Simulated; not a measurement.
# CH₅NSSi: one molecule under many settings, part 2 of 2

Gaussian basis; the settings change from run to run. The steps go on from the part before.

**7. revPBE0/aug-cc-pVDZ**

This run has D3(BJ) dispersion, high accuracy.

File in.yaml:

```yaml
crystal:
  periodic: [false, false, false]
  atoms:
    - {symbol: S, position_ang: [-0.595647, 1.193278, -2.136825]}
    - {symbol: Si, position_ang: [0.344225, 0.663880, -0.317458]}
    - {symbol: C, position_ang: [0.422223, -0.979599, 0.473334]}
    - {symbol: N, position_ang: [-0.596681, 0.020386, 0.945674]}
    - {symbol: H, position_ang: [-1.534749, 0.239024, -2.015207]}
    - {symbol: H, position_ang: [1.429452, 1.641030, -0.084594]}
    - {symbol: H, position_ang: [-0.007047, -1.884838, 0.049576]}
    - {symbol: H, position_ang: [1.259257, -1.185797, 1.141218]}
    - {symbol: H, position_ang: [-0.632532, 0.246234, 1.927083]}
basis:
  gaussian: {orbitals: aug-cc-pVDZ}
hamiltonian: {xc: {name: revPBE0}, dispersion: d3bj}
accuracy: high
output: {forces: true}
```

Command:

```console
$ dft run in.yaml --threads 2 --pin off --events-out ev --progress --plain --max-ram 4352MiB
```

Standard output, cut to the lines that bear on the results:

```text
Functional definition: revPBE0
  name "revPBE0"
  cite "Zhang & Yang, Phys. Rev. Lett. 80, 890 (1998) doi:10.1103/PhysRevLett.80.890"
  cite "Adamo & Barone, J. Chem. Phys. 110, 6158 (1999) doi:10.1063/1.478522"
  cite "Perdew, Burke & Ernzerhof, Phys. Rev. Lett. 77, 3865 (1996) doi:10.1103/PhysRevLett.77.3865"
[...]
2894 factors; integrals over basis functions are off by at most 4.1e-9 eV
[...]
mean field -21317.29888065 eV, -783.3962844797 hartree, gradient 3.4e-8 eV, S^2 0.000000; 0 other end points of the search recorded, 0 dependent functions left out
[...]
reference -21317.29888824 eV, -783.3962847586 hartree; 24, 24 occupied and 121, 121 virtual orbitals, 2894 factors
Total energy: -21317.74234658 eV, -783.4125815519 hartree
Atom 0 at    -0.595647     1.193278    -2.136825 Å, force    -0.004818     0.307310    -0.400038 eV/Å
Atom 1 at     0.344225     0.663880    -0.317458 Å, force     0.671549     0.553224    -0.543063 eV/Å
Atom 2 at     0.422223    -0.979599     0.473334 Å, force     0.021984    -0.248495     0.118442 eV/Å
Atom 3 at    -0.596681     0.020386     0.945674 Å, force    -0.716261    -0.392344     0.572317 eV/Å
Atom 4 at    -1.534749     0.239024    -2.015207 Å, force    -0.230313    -0.217304     0.009482 eV/Å
Atom 5 at     1.429452     1.641030    -0.084594 Å, force     0.140932     0.122474     0.036266 eV/Å
Atom 6 at    -0.007047    -1.884838     0.049576 Å, force    -0.103129    -0.179265    -0.117993 eV/Å
Atom 7 at     1.259257    -1.185797     1.141218 Å, force     0.181923    -0.023146     0.140440 eV/Å
Atom 8 at    -0.632532     0.246234     1.927083 Å, force     0.038133     0.077546     0.184147 eV/Å
Dipole moment:     0.115016    -0.079662     0.218197 e Å
```

Run time: 16 s. Hardware: 2 threads of Intel Xeon Platinum 8259CL at 2.50GHz, shared host; peak memory 0.7 GiB.

Largest force 1.026 eV/Å, dipole 1.24 D.

**8. LC-wPBE/6-31++G****

This run has multiplicity 3, finite nuclei.

Edit in.yaml of step 7 so:

```diff
@@ -13,5 +13,4 @@
 basis:
-  gaussian: {orbitals: aug-cc-pVDZ}
-hamiltonian: {xc: {name: revPBE0}, dispersion: d3bj}
-accuracy: high
-output: {forces: true}
+  gaussian: {orbitals: "6-31++G**", nuclear_model: gaussian}
+magnetization: {spin_polarized: true, initial_magnetization: 2}
+hamiltonian: {xc: {name: LC-wPBE}}
```

Launched as before.

Standard output, cut to the lines that bear on the results:

```text
Functional definition: LC-wPBE
  name "LC-wPBE"
  cite "Vydrov & Scuseria, J. Chem. Phys. 125, 234109 (2006) doi:10.1063/1.2409292"
  cite "Heyd & Scuseria, J. Chem. Phys. 120, 7274 (2004) doi:10.1063/1.1668634"
  cite "Ernzerhof & Perdew, J. Chem. Phys. 109, 3313 (1998) doi:10.1063/1.476928"
  cite "Perdew, Burke & Ernzerhof, Phys. Rev. Lett. 77, 3865 (1996) doi:10.1103/PhysRevLett.77.3865"
  parent pbe
[...]
1180 factors; their error is unknown
407 factors; integrals over basis functions are off by at most 3.3e-5 eV
[...]
mean field -21307.72955912 eV, -783.0446183998 hartree, gradient 8.2e-6 eV, S^2 2.011605; 6 other end points of the search recorded, 0 dependent functions left out
reference -21307.72955913 eV, -783.0446184004 hartree; 25, 23 occupied and 89, 91 virtual orbitals, 1180 factors
Total energy: -21307.72955913 eV, -783.0446184004 hartree
```

Wall time 14 s (2 threads of Intel Xeon Platinum 8259CL at 2.50GHz, shared host); peak memory 0.37 GiB.

⟨S²⟩ 2.012.

**9. B97M-V/ANO-RCC-VTZP**

Set apart from the defaults: the search for lower states set to light.

Edit in.yaml of step 8 so:

```diff
@@ -13,4 +13,5 @@
 basis:
-  gaussian: {orbitals: "6-31++G**", nuclear_model: gaussian}
-magnetization: {spin_polarized: true, initial_magnetization: 2}
-hamiltonian: {xc: {name: LC-wPBE}}
+  gaussian: {orbitals: ANO-RCC-VTZP}
+hamiltonian: {xc: {name: B97M-V}}
+scf: {lower_state_search: light}
+output: {forces: true}
```

Same command.

Standard output, cut to the lines that bear on the results:

```text
Functional definition: B97M-V
  name "B97M-V"
  cite "Mardirossian & Head-Gordon, J. Chem. Phys. 142, 074111 (2015) doi:10.1063/1.4907719"
  cite "Becke, J. Chem. Phys. 107, 8554 (1997) doi:10.1063/1.475007"
  cite "Vydrov & Van Voorhis, J. Chem. Phys. 133, 244103 (2010) doi:10.1063/1.3521275"
  # Of w^i u^j: cxij and so on, Table III.
[...]
  gx(w, u) = cx00 + cx01*u + cx02*u^2 + (cx10 + cx11*u)*w
  gss(w, u) = css00 + css02*u^2 + css10*w + (css32*w^3 + css42*w^4)*u^2
  gos(w, u) = cos00 + cos01*u + cos03*u^3 + cos10*w + cos32*w^3*u^2
[...]
      + integral(e_c_pw_mod_opposite_spin*gos(b97_w_opposite, b97_u_opposite)) + vv10(b, c)
1412 factors; their error is unknown
[...]
mean field -21365.56118684 eV, -785.1698915188 hartree, gradient 3.5e-5 eV, S^2 0.000000; 0 other end points of the search recorded, 0 dependent functions left out
[...]
Total energy: -21365.56128423 eV, -785.1698950979 hartree
Relativity: scalar
Atom 0 at    -0.595647     1.193278    -2.136825 Å, force    -0.061594    -0.052525     0.029150 eV/Å
Atom 1 at     0.344225     0.663880    -0.317458 Å, force     0.084624    -0.065438     0.066633 eV/Å
Atom 2 at     0.422223    -0.979599     0.473334 Å, force     0.198845    -0.132125    -0.043328 eV/Å
Atom 3 at    -0.596681     0.020386     0.945674 Å, force    -0.212302     0.139719     0.144647 eV/Å
Atom 4 at    -1.534749     0.239024    -2.015207 Å, force     0.058059     0.053417    -0.004459 eV/Å
Atom 5 at     1.429452     1.641030    -0.084594 Å, force    -0.053912    -0.045208    -0.010395 eV/Å
Atom 6 at    -0.007047    -1.884838     0.049576 Å, force     0.064137     0.151484     0.107144 eV/Å
Atom 7 at     1.259257    -1.185797     1.141218 Å, force    -0.145413     0.012695    -0.117440 eV/Å
Atom 8 at    -0.632532     0.246234     1.927083 Å, force     0.067557    -0.062019    -0.171953 eV/Å
Dipole moment:     0.072680    -0.077841     0.186172 e Å
```

Wall time 22 s (2 threads of Intel Xeon Platinum 8259CL at 2.50GHz, shared host); peak memory 0.42 GiB.

Largest force 0.292 eV/Å, dipole 1.03 D.

**10. RPBE/pcseg-2**

Options: atoms shaken by 0.03 Å, D3(BJ) dispersion.

File in.yaml:

```yaml
crystal:
  periodic: [false, false, false]
  atoms:
    - {symbol: S, position_ang: [-0.576800, 1.207743, -2.099712]}
    - {symbol: Si, position_ang: [0.344967, 0.643405, -0.276362]}
    - {symbol: C, position_ang: [0.386107, -0.969657, 0.409553]}
    - {symbol: N, position_ang: [-0.602435, 0.058956, 1.005163]}
    - {symbol: H, position_ang: [-1.556667, 0.271361, -1.990472]}
    - {symbol: H, position_ang: [1.458719, 1.640936, -0.067753]}
    - {symbol: H, position_ang: [-0.007481, -1.868034, 0.043184]}
    - {symbol: H, position_ang: [1.279038, -1.171156, 1.155689]}
    - {symbol: H, position_ang: [-0.630455, 0.293848, 1.891007]}
basis:
  gaussian: {orbitals: pcseg-2}
hamiltonian: {xc: {name: RPBE}, dispersion: d3bj}
output: {forces: true}
```

The command is unchanged.

Standard output, cut to the lines that bear on the results:

```text
Functional definition: RPBE
  name "RPBE"
  cite "Hammer, Hansen & Nørskov, Phys. Rev. B 59, 7413 (1999) doi:10.1103/PhysRevB.59.7413"
  cite "Perdew, Burke & Ernzerhof, Phys. Rev. Lett. 77, 3865 (1996) doi:10.1103/PhysRevLett.77.3865"
[...]
1080 factors; their error is unknown
[...]
mean field -21321.31978744 eV, -783.5440500789 hartree, gradient 5.8e-5 eV, S^2 0.000000; 0 other end points of the search recorded, 0 dependent functions left out
[...]
reference -21321.31983568 eV, -783.5440518516 hartree; 24, 24 occupied and 174, 174 virtual orbitals, 1080 factors
Total energy: -21322.62317324 eV, -783.5919486236 hartree
Atom 0 at    -0.576800     1.207743    -2.099712 Å, force    -0.160951     0.003695    -0.153074 eV/Å
Atom 1 at     0.344967     0.643405    -0.276362 Å, force     0.229900     2.129024    -0.948341 eV/Å
Atom 2 at     0.386107    -0.969657     0.409553 Å, force     2.431996    -0.265183     3.564758 eV/Å
Atom 3 at    -0.602435     0.058956     1.005163 Å, force    -0.295359    -1.540800    -6.152231 eV/Å
Atom 4 at    -1.556667     0.271361    -1.990472 Å, force     0.116847     0.072188     0.027762 eV/Å
Atom 5 at     1.458719     1.640936    -0.067753 Å, force    -0.179833    -0.293319    -0.042697 eV/Å
Atom 6 at    -0.007481    -1.868034     0.043184 Å, force    -0.884164    -1.316303    -0.573132 eV/Å
Atom 7 at     1.279038    -1.171156     1.155689 Å, force    -1.329988     0.146824    -1.431251 eV/Å
Atom 8 at    -0.630455     0.293848     1.891007 Å, force     0.071553     1.063875     5.708206 eV/Å
Dipole moment:     0.115178    -0.132341     0.212940 e Å
```

Run time: 3.4 s. Hardware: 2 threads of Intel Xeon Platinum 8259CL at 2.50GHz, shared host.

Largest force 6.349 eV/Å, dipole 1.33 D.

**11. The runs in one table**

| level | charge | multiplicity | geometry | functions | energy (eV) | time |
| --- | --- | --- | --- | --- | --- | --- |
| wB97/def2-mTZVPP | 0 | 3 | shaken | 122 | -21309.996 | 26 s |
| CCSD/STO-3G | 0 | 1 | shaken | 33 | -21030.750 | 0.85 s |
| PBE-QIDH/def2-mTZVPP | 0 | 1 | scaled, point charge | 122 | -21306.070 | 4.2 s |
| r2SCAN0/ANO-RCC-VTZP | -1 | 2 | relaxed | 198 | -21366.440 | 3.3 min |
| B2GP-PLYP/STO-3G | 0 | 1 | relaxed | 33 | -21060.292 | 1.4 s |
| revPBE0/aug-cc-pVDZ | 0 | 1 | relaxed | 145 | -21317.742 | 16 s |
| LC-wPBE/6-31++G** | 0 | 3 | relaxed | 114 | -21307.730 | 14 s |
| B97M-V/ANO-RCC-VTZP | 0 | 1 | relaxed | 198 | -21365.561 | 22 s |
| RPBE/pcseg-2 | 0 | 1 | shaken | 198 | -21322.623 | 3.4 s |

**12. What came out**

The summary covers parts 1 to 2.

```
                                         quantity                          value
                                             runs                              9
                                         quickest            CCSD/STO-3G, 0.85 s
                                          slowest  r2SCAN0/ANO-RCC-VTZP, 3.3 min
spread of total energies, same state and geometry                       305.3 eV
                  dipole, same state and geometry                 1.03 to 1.24 D
```

In words: r2SCAN0/ANO-RCC-VTZP took 234 times as long as CCSD/STO-3G. The jobs differ in tasks and options as well as level. Total energies at one charge and spin differ by 305 eV between levels, so only differences within one level mean anything. Some of these runs are scalar-relativistic and others not, which shifts the totals of all-electron atoms past neon by eV; core potentials, where a basis has them, take the core out of the total altogether. At the PBE0-D4/def2-TZVP geometry and in the same state, runs without warnings or point charges leave forces up to 2.00 eV/Å (B2GP-PLYP/STO-3G), against 6.3 eV/Å where the atoms were moved. At that geometry and state the dipole changes by 21 % between the lowest and highest value.
